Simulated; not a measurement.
# CO on CuPd (Skaergaardite) (110), part 2 of 4

The task, for CuPd (Skaergaardite): cut and relax a (110) slab, then find where and how strongly CO adsorbs.

DFT PBE+D3(BJ), scalar-relativistic, plane waves, PAW. The steps go on from the part before.

## (4) CO at the top (Cu) site

File input.yaml:

```yaml
crystal:
  lattice:
    - [5.9361405659, 0.0, 0.0]
    - [0.0, 8.3949704964, 0.0]
    - [0.0, 0.0, 26.4462278723]
  atoms:
    - { symbol: Cu, position: [0.0, 0.25, 0.3214068956] }
    - { symbol: Cu, position: [0.0, 0.75, 0.3214068956] }
    - { symbol: Cu, position: [0.5, 0.25, 0.3214068956] }
    - { symbol: Cu, position: [0.5, 0.75, 0.3214068956] }
    - { symbol: Pd, position: [0.25, 0.5, 0.3214068956] }
    - { symbol: Pd, position: [0.25, 0.0, 0.3214068956] }
    - { symbol: Pd, position: [0.75, 0.5, 0.3214068956] }
    - { symbol: Pd, position: [0.75, 0.0, 0.3214068956] }
    - { symbol: Cu, position: [0.0, 0.5, 0.4007657605] }
    - { symbol: Cu, position: [0.0, 0.0, 0.4007657605] }
    - { symbol: Cu, position: [0.5, 0.5, 0.4007657605] }
    - { symbol: Cu, position: [0.5, 0.0, 0.4007657605] }
    - { symbol: Pd, position: [0.25, 0.75, 0.4007657605] }
    - { symbol: Pd, position: [0.25, 0.25, 0.4007657605] }
    - { symbol: Pd, position: [0.75, 0.75, 0.4007657605] }
    - { symbol: Pd, position: [0.75, 0.25, 0.4007657605] }
    - { symbol: Cu, position: [0.0, 0.75, 0.4803722766] }
    - { symbol: Cu, position: [0.0, 0.25, 0.4803722766] }
    - { symbol: Cu, position: [0.5, 0.75, 0.4803722766] }
    - { symbol: Cu, position: [0.5, 0.25, 0.4803722766] }
    - { symbol: Pd, position: [0.25, 0.0, 0.4802991801] }
    - { symbol: Pd, position: [0.25, 0.5, 0.4802991801] }
    - { symbol: Pd, position: [0.75, 0.0, 0.4802991801] }
    - { symbol: Pd, position: [0.75, 0.5, 0.4802991801] }
    - { symbol: Cu, position: [0.0, 0.0, 0.5598303099] }
    - { symbol: Cu, position: [0.0, 0.5, 0.5598303099] }
    - { symbol: Cu, position: [0.5, 0.0, 0.5598303099] }
    - { symbol: Cu, position: [0.5, 0.5, 0.5598303099] }
    - { symbol: Pd, position: [0.25, 0.25, 0.5596445293] }
    - { symbol: Pd, position: [0.25, 0.75, 0.5596445293] }
    - { symbol: Pd, position: [0.75, 0.25, 0.5596445293] }
    - { symbol: Pd, position: [0.75, 0.75, 0.5596445293] }
    - { symbol: C, position: [0.0, 0.0, 0.6407492225] }
    - { symbol: O, position: [0.0, 0.0, 0.6842336848] }
basis:
  ecutwfc: 420
kpoints:
  mp_grid: { grid: [5, 4, 1] }
hamiltonian:
  xc: pbe
  dispersion: d3bj
scf:
  occupations: { method: gaussian, width: 0.1 }
output:
  forces: true
  eigenvalues: true
  write_density: true
  write_potential: true
  elf: true
  volumetric_format: npy
relax:
  adjacent_minimum: "off"
  f_tol: 0.03
  max_steps: 70
  constraints: [{ sites: [0, 1, 2, 3, 4, 5, 6, 7, 8, 9, 10, 11, 12, 13, 14, 15] }]
efield:
  axis: 3
  dipole_correction: true
```

Command:

```
$ dft run input.yaml --threads 8 --pin off --max-ram 22528MiB --backend cpu --events-out ev --progress --plain --runs-dir out
```

What it wrote:

```text
Warning: RAYON_NUM_THREADS=8 ignored (pool sized by the plan → 8); use --threads N
Engine: dft, x86_64-unknown-linux-gnu
Pseudopotentials: kind: paw
Pseudopotential: Cu, paw, valence charge 19, recommended cutoff 420 eV (normal), Cu.paw
Pseudopotential: Pd, paw, valence charge 18, recommended cutoff 420 eV (normal), Pd.paw
Pseudopotential: C, paw, valence charge 4, recommended cutoff 420 eV (normal), C.paw
Pseudopotential: O, paw, valence charge 6, recommended cutoff 420 eV (normal), O.paw
Functional definition: PBE
  parameter kappa = 0.804
  parameter beta = 0.06672455060314922
  exchange = pbe_x(kappa = kappa, mu = beta*pi^2/3)
  correlation = pbe_c(beta = beta)
Crystal: 34 atoms, lattice volume = 1317.914 Å³
Basis set: ecut = 420 eV, 25671 PW (Γ), exchange–correlation on 80×120×360 points (8 copies of the dense FFT grid, shifted against one another)
Bands: 362, of which v1, the nominal top of the filled ones, is band 301 counted from 1 (300 counted from 0)
Symmetry: 4 space group operations
Space group: Pmm2 (ITA 25), of the structure as read, at distance tolerance 1.1e-4 Å
k-points: 9 of 20
Non-local potential: Cu, projectors of the file, l = 0: 3, l = 1: 2, l = 2: 3, l = 3: 1
Non-local potential: Pd, projectors of the file, l = 0: 2, l = 1: 2, l = 2: 2, l = 3: 1
Non-local potential: C, projectors of the file, l = 0: 2, l = 1: 2, l = 2: 1
Non-local potential: O, projectors of the file, l = 0: 2, l = 1: 2, l = 2: 1
PAW form: soft (Blöchl's): semilocal exchange-correlation on the pseudo side does not see the compensation charge
PAW one-centre angular grid: Cu, 590 points (default); XC on 64 Gauss nodes
PAW one-centre angular grid: Pd, 590 points (default); XC on 64 Gauss nodes
PAW one-centre angular grid: C, 110 points (default); XC on 64 Gauss nodes
PAW one-centre angular grid: O, 110 points (default); XC on 64 Gauss nodes
Initial density: superposition of atomic densities (neutral atoms: chi_scale 0, normalization atom), corrected by the library's trained network
Initial wavefunctions: pseudopotential atomic-orbital guess
Functional: x = pbe(κ = 0.804, μ = 0.2195149727645171), c = pbe(β = 0.06672455060314922)
SCF iter   1: F=—  HF=-218395.319182 eV  |F-HF|=—  |Δ(HF+E_count)|=         —  Δρ=4.75e-3  dr2=6.96e-1  ethr=1.77e-3  p=-0.049 e·Å  D=-6.76e-3 V/Å  ΔV_dip=0.18 eV  dr2_dipole=3.40e-2  V_vac-E_F(+/−)=5.22/5.04 eV  ⟨swp⟩=7.2  Hψ=13666  notcnv=0  defer=217
efield: sawtooth ramp at fractional position 0.9528 (placed from the atoms, in the widest stretch of the axis that holds none; the zero of the levels goes with the place), width 0.1000; the density the first Hamiltonian is built on has a dipole p = -0.049 e·Å; the dipole correction subtracts the counter field D = -6.76e-3 V/Å, which shifts the + side's vacuum level by +0.18 eV against the − side's; the planar-averaged density in the ramp window peaks in size at 1.7e-5 e/Å³
preconditioner: auto → LDOS  [metal: Δε(μ)=0.013 eV  Ē_g=7.604 eV  σ=0.100 eV  W_gap=0.07  n_scr=306 (ndim 8)  ℏωp=19.0 eV  f_vac=0.622  D(μ)=22.26/eV (n_scr^D=112)  β→1.0]
SCF iter   2: F=—  HF=-218395.426532 eV  |F-HF|=—  |Δ(HF+E_count)|=   1.07e-1  Δρ=6.89e-3  dr2=4.97e-1  ethr=1.16e-4  p=0.056 e·Å  D=7.68e-3 V/Å  ΔV_dip=-0.20 eV  dr2_dipole=9.70e-5  V_vac-E_F(+/−)=4.83/5.03 eV  ⟨swp⟩=2.0  Hψ=5382  notcnv=0  defer=468
SCF iter   3: F=—  HF=-218395.314909 eV  |F-HF|=—  |Δ(HF+E_count)|=   1.12e-1  Δρ=1.63e-3  dr2=3.27e-2  ethr=8.26e-5  p=0.046 e·Å  D=6.28e-3 V/Å  ΔV_dip=-0.17 eV  dr2_dipole=5.21e-4  V_vac-E_F(+/−)=4.88/5.04 eV  ⟨swp⟩=2.0  Hψ=4321  notcnv=0  defer=468
SCF iter   4: F=—  HF=-218395.312218 eV  |F-HF|=—  |Δ(HF+E_count)|=   2.69e-3  Δρ=6.01e-4  dr2=7.38e-3  ethr=5.44e-6  p=0.049 e·Å  D=6.67e-3 V/Å  ΔV_dip=-0.18 eV  dr2_dipole=1.75e-4  V_vac-E_F(+/−)=4.86/5.04 eV  ⟨swp⟩=3.3  Hψ=5831  notcnv=0  defer=468
SCF iter   5: F=—  HF=-218395.311918 eV  |F-HF|=—  |Δ(HF+E_count)|=   3.00e-4  Δρ=3.21e-4  dr2=1.09e-3  ethr=1.23e-6  p=0.051 e·Å  D=7.06e-3 V/Å  ΔV_dip=-0.19 eV  dr2_dipole=1.89e-6  V_vac-E_F(+/−)=4.85/5.04 eV  ⟨swp⟩=1.7  Hψ=3884  notcnv=0  defer=362
SCF iter   6: F=—  HF=-218395.312198 eV  |F-HF|=—  |Δ(HF+E_count)|=   2.80e-4  Δρ=1.12e-4  dr2=1.67e-4  ethr=1.81e-7  p=0.051 e·Å  D=7.05e-3 V/Å  ΔV_dip=-0.19 eV  dr2_dipole=3.22e-6  V_vac-E_F(+/−)=4.85/5.04 eV  ⟨swp⟩=2.0  Hψ=4396  notcnv=0  defer=362
SCF iter   7: F=—  HF=-218395.312331 eV  |F-HF|=—  |Δ(HF+E_count)|=   1.33e-4  Δρ=7.97e-5  dr2=7.28e-5  ethr=2.77e-8  p=0.050 e·Å  D=6.89e-3 V/Å  ΔV_dip=-0.18 eV  dr2_dipole=8.47e-7  V_vac-E_F(+/−)=4.86/5.04 eV  ⟨swp⟩=2.2  Hψ=5374  notcnv=0  defer=362
SCF iter   8: F=-218395.312365 eV  HF=-218395.312361 eV  |F-HF|=3.34e-6  |Δ(HF+E_count)|=   3.08e-5  Δρ=2.97e-5  dr2=1.36e-5  ethr=3.74e-9  p=0.050 e·Å  D=6.85e-3 V/Å  ΔV_dip=-0.18 eV  dr2_dipole=4.89e-7  V_vac-E_F(+/−)=4.86/5.04 eV  ⟨swp⟩=27.9  Hψ=36766  notcnv=0
SCF 1 converged in 8 iterations: F = -218395.312365 eV  dr2 = 1.36e-5
relax step   1: F+E_penalty+E_count = -218395.31236477 eV  Δ(F+E_penalty+E_count) = +0.000e0 eV  max|allowed force component| = 1.360e0 eV/Å  Δτ_max = 0.0000 Å  (8 SCF iters, dr2 threshold 2.25e-5 eV, accepted)
[... 13 lines left out ...]
relax step   2: F+E_penalty+E_count = -218395.50041826 eV  Δ(F+E_penalty+E_count) = -1.881e-1 eV  max|allowed force component| = 1.497e0 eV/Å  Δτ_max = 0.1299 Å  (7 SCF iters, dr2 threshold 1.00e-4 eV, accepted)
[... 22 lines left out ...]
relax step   4: F+E_penalty+E_count = -218395.68747970 eV  Δ(F+E_penalty+E_count) = -1.619e-1 eV  max|allowed force component| = 2.623e-1 eV/Å  Δτ_max = 0.1334 Å  (6 SCF iters, dr2 threshold 1.00e-4 eV, accepted)
[... 20 lines left out ...]
relax step   6: F+E_penalty+E_count = -218395.69126321 eV  Δ(F+E_penalty+E_count) = -2.797e-4 eV  max|allowed force component| = 8.476e-3 eV/Å  Δτ_max = 0.0051 Å  (5 SCF iters, dr2 threshold 1.69e-6 eV, accepted)
[... 7 lines left out ...]
relax step   7: F+E_penalty+E_count = -218395.69126349 eV  Δ(F+E_penalty+E_count) = -2.809e-7 eV  max|allowed force component| = 8.549e-3 eV/Å  Δτ_max = 0.0000 Å  (3 SCF iters, accepted)
WARN: The output density's exchange-correlation potential varies sharply where the density is thin. Do not read a vacuum level from v_tot or v_xc, or from such a field of the output density. On a cell that repeats whose density bears no net charge and no dipole along the vacuum's axis use v_es (v_loc + v_h of the components); under efield.dipole_correction with no amplitude use v_es + v_field, which holds any external_charges[].barrier, or the levels of the report's work_function block, which leave it out; under a non-zero efield.amplitude the vacuum is tilted and has no level; on a cell that repeats and bears such a dipole with no correction it is tilted too, and efield.dipole_correction with no amplitude gives each side of its ramp a level where efield: is served; in a cell that repeats whose density bears a net charge (total_charge, or a fill off its count) it is curved and has none; of a slab under crystal.periodic whose density bears no net charge use v_es, which has a level on each side, short of where the two are joined; of another it falls or rises all the way out and has none; of a slab beside external_charges read slab_vacuum_level instead, which it has where they leave it neutral. The grid or the basis barely resolves most such structure, and the values can differ between equally converged runs; as a rule a tighter scf.convergence.dr2_threshold does not remove it. Where the density itself ripples (under the LDA too) a higher basis.ecutwfc lessens it. The files hold the spikes' plane waves up to the density's cutoff. Files: v_tot_of_output_density and the like, and their columns of v_z.tsv (output.write_potential); v_xc_of_output_density and the like, and their columns of v_comp_z.tsv (output.write_potential_components). Measured: with its Gaussian average of σ = 0.25 Å subtracted twice, the exchange-correlation potential is over 0.1 eV at 11 of the grid points where the equally averaged density (valence and model cores) is under 1e-3 e/Å³, and 0.212 eV at the most among them, at an averaged density of 7.2e-9 e/Å³. The input density's (outcome.potential() and, of a run that writes arrays, v_tot and v_xc) is over 0.1 eV, so measured, at 174 points of its own thin density, 0.142 eV at the most. See output.write_potential in the manual, Limitations
SCF converged after 3 iterations
Free energy (F): -218395.691263 eV
Harris-Foulkes:  -218395.691263 eV  (|F-HF|=2.04e-7)
Internal energy: -218395.590530 eV  (E = F + TS)
E sigma→0 (E₀):  -218395.640897 eV
Entropy (-TS):   -0.100733 eV (-2.963 meV/atom)
Fermi energy:    2.615833 eV
Dipole field:    D = 0.000210 V/Å  (p = 0.001533 e·Å, saw-weighted, corrected)
Work function:   Φ+ = 5.0311 eV   Φ− = 5.0366 eV
Levels:          The Fermi level and band energies are counted from a zero that moves with the ramp; work functions are not
--- Per-component energies (eV) ---
  E_band       = -16890.801233
  E_kinetic    = 13292.872673
  E_local      = -1433241.803145  (includes V_loc(G=0)·N_el)
  E_nonlocal   = 9837.422891
  E_hartree    = 705603.169766
  E_xc         = -4239.239931
  E_vxc        = -5368.462287  (∫ρ·V_xc dr)
  E_paw        = -86909.341160  (= ΣΔE_a)
  E_vpaw       = -12617.400416  (= ΣTr[D̂ρ^β])
  E_aug_tail   = 0.009749  (compensation charges beyond the density's cutoff)
  E_efield     = 0.000000  (sawtooth field / dipole correction)
  E_vefield    = 0.196646  (∫n·V_field dr)
  E_ewald      = 577276.434807
  E_disp       = -15.116180  (pairwise vdW)
  E_smearing   = -0.100733  (= −TS)
  E_closure    = -0.000000  (closes the sum)
  Σ components = -218395.691263   (vs F -218395.691263, Δ=0.00e0)
--- Forces (eV/Å), atoms counted from 1 ---
  atom   1  Cu     0.00000000    -0.00019041    -0.08073613
  atom   2  Cu     0.00000000     0.00019041    -0.08073613
  atom   3  Cu     0.00000000     0.01675659     0.00305008
  atom   4  Cu     0.00000000    -0.01675659     0.00305008
  atom   5  Pd    -0.01956190     0.00000000     0.02990776
  atom   6  Pd    -0.05621104     0.00000000     0.00779152
  atom   7  Pd     0.01956190     0.00000000     0.02990776
  atom   8  Pd     0.05621104     0.00000000     0.00779152
  atom   9  Cu     0.00000000     0.00000000     0.01065042
  atom  10  Cu     0.00000000     0.00000000    -0.11434609
  atom  11  Cu     0.00000000     0.00000000    -0.03673800
  atom  12  Cu     0.00000000     0.00000000    -0.01585549
  atom  13  Pd    -0.00679763    -0.00705934     0.05928902
  atom  14  Pd    -0.00679763     0.00705934     0.05928902
  atom  15  Pd     0.00679763    -0.00705934     0.05928902
  atom  16  Pd     0.00679763     0.00705934     0.05928902
  atom  17  Cu     0.00000000     0.00082083    -0.00001083
  atom  18  Cu     0.00000000    -0.00082083    -0.00001083
  atom  19  Cu     0.00000000    -0.00028784     0.00008797
  atom  20  Cu     0.00000000     0.00028784     0.00008797
  atom  21  Pd     0.00027723     0.00000000    -0.00172038
  atom  22  Pd    -0.00038823     0.00000000     0.00020630
  atom  23  Pd    -0.00027723     0.00000000    -0.00172038
  atom  24  Pd     0.00038823     0.00000000     0.00020630
  atom  25  Cu     0.00000000     0.00000000     0.00275277
  atom  26  Cu     0.00000000     0.00000000     0.00002582
  atom  27  Cu     0.00000000     0.00000000     0.00182334
  atom  28  Cu     0.00000000     0.00000000    -0.00100510
  atom  29  Pd     0.00066928     0.00062992    -0.00016169
  atom  30  Pd     0.00066928    -0.00062992    -0.00016169
  atom  31  Pd    -0.00066928     0.00062992    -0.00016169
  atom  32  Pd    -0.00066928    -0.00062992    -0.00016169
  atom  33  C      0.00000000     0.00000000     0.00763074
  atom  34  O      0.00000000     0.00000000    -0.00854937
  max |Σ_I F_I| component: 5.10e-5 eV/Å
--- Band table (eV; the first three rows and the last of 9) ---
[... 4 lines left out ...]
--- Relaxed structure (7 steps of the walk, 7 accepted, 0 SCFs on fresh bases) ---
  F+E_penalty+E_count = -218395.69126349 eV   max|allowed force component| = 8.549e-3 eV/Å
  atoms:
    - { symbol: Cu, position: [0.0, 0.24999999999999997, 0.3214068956] }
    - { symbol: Cu, position: [0.0, 0.7499999999999999, 0.3214068956] }
    - { symbol: Cu, position: [0.5, 0.24999999999999997, 0.3214068956] }
    - { symbol: Cu, position: [0.5, 0.7499999999999999, 0.3214068956] }
    - { symbol: Pd, position: [0.25, 0.49999999999999994, 0.3214068956] }
    - { symbol: Pd, position: [0.25, 0.0, 0.3214068956] }
    - { symbol: Pd, position: [0.75, 0.49999999999999994, 0.3214068956] }
    - { symbol: Pd, position: [0.75, 0.0, 0.3214068956] }
    - { symbol: Cu, position: [0.0, 0.49999999999999994, 0.4007657605] }
    - { symbol: Cu, position: [0.0, 0.0, 0.4007657605] }
    - { symbol: Cu, position: [0.5, 0.49999999999999994, 0.4007657605] }
    - { symbol: Cu, position: [0.5, 0.0, 0.4007657605] }
    - { symbol: Pd, position: [0.25, 0.7499999999999999, 0.4007657605] }
    - { symbol: Pd, position: [0.25, 0.24999999999999997, 0.4007657605] }
    - { symbol: Pd, position: [0.75, 0.7499999999999999, 0.4007657605] }
    - { symbol: Pd, position: [0.75, 0.24999999999999997, 0.4007657605] }
    - { symbol: Cu, position: [3.244414317697746e-35, 0.7479762935359907, 0.4806195290417693] }
    - { symbol: Cu, position: [3.244414317697746e-35, 0.2520237064640091, 0.4806195290417693] }
    - { symbol: Cu, position: [0.5, 0.7520348853131027, 0.48029159215580763] }
    - { symbol: Cu, position: [0.5, 0.24796511468689716, 0.48029159215580763] }
    - { symbol: Pd, position: [0.245781852443658, 0.0, 0.4801485216630821] }
    - { symbol: Pd, position: [0.25141556982816554, 0.49999999999999994, 0.48060057518997545] }
    - { symbol: Pd, position: [0.7542181475563419, 0.0, 0.4801485216630821] }
    - { symbol: Pd, position: [0.7485844301718345, 0.49999999999999994, 0.48060057518997545] }
    - { symbol: Cu, position: [0.0, 0.0, 0.5598672566663067] }
    - { symbol: Cu, position: [0.0, 0.49999999999999994, 0.5603657316545061] }
    - { symbol: Cu, position: [0.5, 0.0, 0.5584754918804061] }
    - { symbol: Cu, position: [0.5, 0.49999999999999994, 0.5607087009716867] }
    - { symbol: Pd, position: [0.25301260493823924, 0.2517438698601619, 0.5596684037848197] }
    - { symbol: Pd, position: [0.25301260493823924, 0.748256130139838, 0.5596684037848197] }
    - { symbol: Pd, position: [0.7469873950617607, 0.2517438698601619, 0.5596684037848197] }
    - { symbol: Pd, position: [0.7469873950617607, 0.748256130139838, 0.5596684037848197] }
    - { symbol: C, position: [0.0, 0.0, 0.6283129564246301] }
    - { symbol: O, position: [0.0, 0.0, 0.6717209346569579] }
```

Run time: 5.5 min. Hardware: 8 threads of AMD EPYC 9R45 (Zen 5), shared host; peak memory 14 GiB.

The steps of the relaxation:

```csv
step,energy from step 1 (eV/cell),largest force component (eV/Å)
1,0.0000,1.3597
2,-0.1881,1.4972
3,-0.2132,2.8597
4,-0.3751,0.2623
5,-0.3786,0.1646
6,-0.3789,0.0085
7,-0.3789,0.0085
```

Step 1 is the start.

Read from this run: work function 5.03 eV.

Plane-averaged electrostatic potential energy of an electron across the slab, counted from the Fermi level:

z (Å), V (eV) and a bar:
```
     2.64       5.04 ##############################
     2.94       5.04 ##############################
     3.53       5.04 ##############################
     3.82       5.04 ##############################
     4.41       5.04 ##############################
     4.70       5.04 ##############################
     5.29       5.03 ##############################
     5.58       5.02 ##############################
     6.17       4.95 ##############################
     6.46       4.84 ##############################
     6.76       4.60 #############################
     7.35       2.89 ###########################
     7.64      -0.15 #######################
     8.23     -14.37 ####
     8.52     -17.06 
     9.11      -6.13 ###############
     9.40      -0.36 #######################
     9.99      -6.35 ###############
    10.28     -13.68 #####
    10.87     -14.46 ####
    11.17      -7.41 #############
    11.46      -0.98 ######################
    12.05      -5.10 ################
    12.34     -12.62 ######
    12.93     -15.35 ##
    13.22      -8.76 ###########
    13.81       0.17 #######################
    14.10      -3.99 ##################
    14.69     -16.69 #
    14.99     -15.92 ##
    15.28      -9.75 ##########
    15.87       1.92 ##########################
    16.16       2.75 ###########################
    16.75       2.63 ###########################
    17.04       3.45 ############################
    17.63       3.35 ############################
    17.92       3.54 ############################
    18.51       4.84 ##############################
    18.81       4.97 ##############################
    19.39       5.03 ##############################
    19.69       5.03 ##############################
    19.98       5.03 ##############################
    20.57       5.03 ##############################
    20.86       5.03 ##############################
    21.45       5.03 ##############################
    21.74       5.03 ##############################
    22.33       5.03 ##############################
    22.63       5.03 ##############################
    23.21       5.03 ##############################
    23.51       5.03 ##############################
```

Density in a lattice plane of the grid's cell (edges 5.94 and 26.45 Å, at 0.000 of the third edge), which holds Pd and Cu and C and O.

Values in e/Å³, 12 rows by 6 columns:
```
 0.00  0.00  0.00  0.00  0.00  0.00
 0.00  0.00  0.00  0.00  0.00  0.00
 0.00  0.00  0.00  0.00  0.00  0.00
 7.35  0.24  0.00  0.00  0.00  0.24
 4.40  0.22  0.17  3.44  0.17  0.22
 0.23  3.55  2.95  0.20  2.95  3.55
16.60  0.31  0.30 16.61  0.30  0.31
 0.23  6.03  6.04  0.23  6.04  6.03
 0.01  0.02  0.02  0.01  0.02  0.02
 0.00  0.00  0.00  0.00  0.00  0.00
 0.00  0.00  0.00  0.00  0.00  0.00
 0.00  0.00  0.00  0.00  0.00  0.00
```
Columns run along the first of these edges and rows up along the second, over one cell in 6 and 12 even steps from the bottom left corner. Atoms in the plane (fractional): Pd at (0.25, 0.32), Pd at (0.75, 0.32), Cu at (0.00, 0.40), Cu at (0.50, 0.40), Pd at (0.25, 0.48), Pd at (0.75, 0.48), Cu at (0.00, 0.56), Cu at (0.50, 0.56), C at (0.00, 0.63), O at (0.00, 0.67).

ELF in the same plane.

Values, 12 rows by 6 columns:
```
0.00 0.00 0.00 0.00 0.00 0.00
0.00 0.00 0.00 0.00 0.00 0.00
0.03 0.01 0.00 0.00 0.00 0.01
0.29 0.57 0.01 0.00 0.01 0.57
0.24 0.18 0.14 0.25 0.14 0.18
0.23 0.49 0.48 0.20 0.48 0.49
0.51 0.16 0.16 0.50 0.16 0.16
0.21 0.54 0.54 0.20 0.54 0.54
0.06 0.06 0.05 0.04 0.05 0.06
0.00 0.00 0.00 0.00 0.00 0.00
0.00 0.00 0.00 0.00 0.00 0.00
0.00 0.00 0.00 0.00 0.00 0.00
```
Columns run along the first of these edges and rows up along the second, over one cell in 6 and 12 even steps from the bottom left corner. Atoms in the plane (fractional): Pd at (0.25, 0.32), Pd at (0.75, 0.32), Cu at (0.00, 0.40), Cu at (0.50, 0.40), Pd at (0.25, 0.48), Pd at (0.75, 0.48), Cu at (0.00, 0.56), Cu at (0.50, 0.56), C at (0.00, 0.63), O at (0.00, 0.67).

Both are smooth fields of the valence electrons: close to the nuclei they are not physical.

The highest ELF values outside the cores: 0.94 in the shell around C, 0.5 Å from C; 0.90 beside O, off the lines to its neighbours, 0.5 Å from O; 0.83 on the C–O line, 0.5 Å from C.

(Part 2 of 4 ends here.)
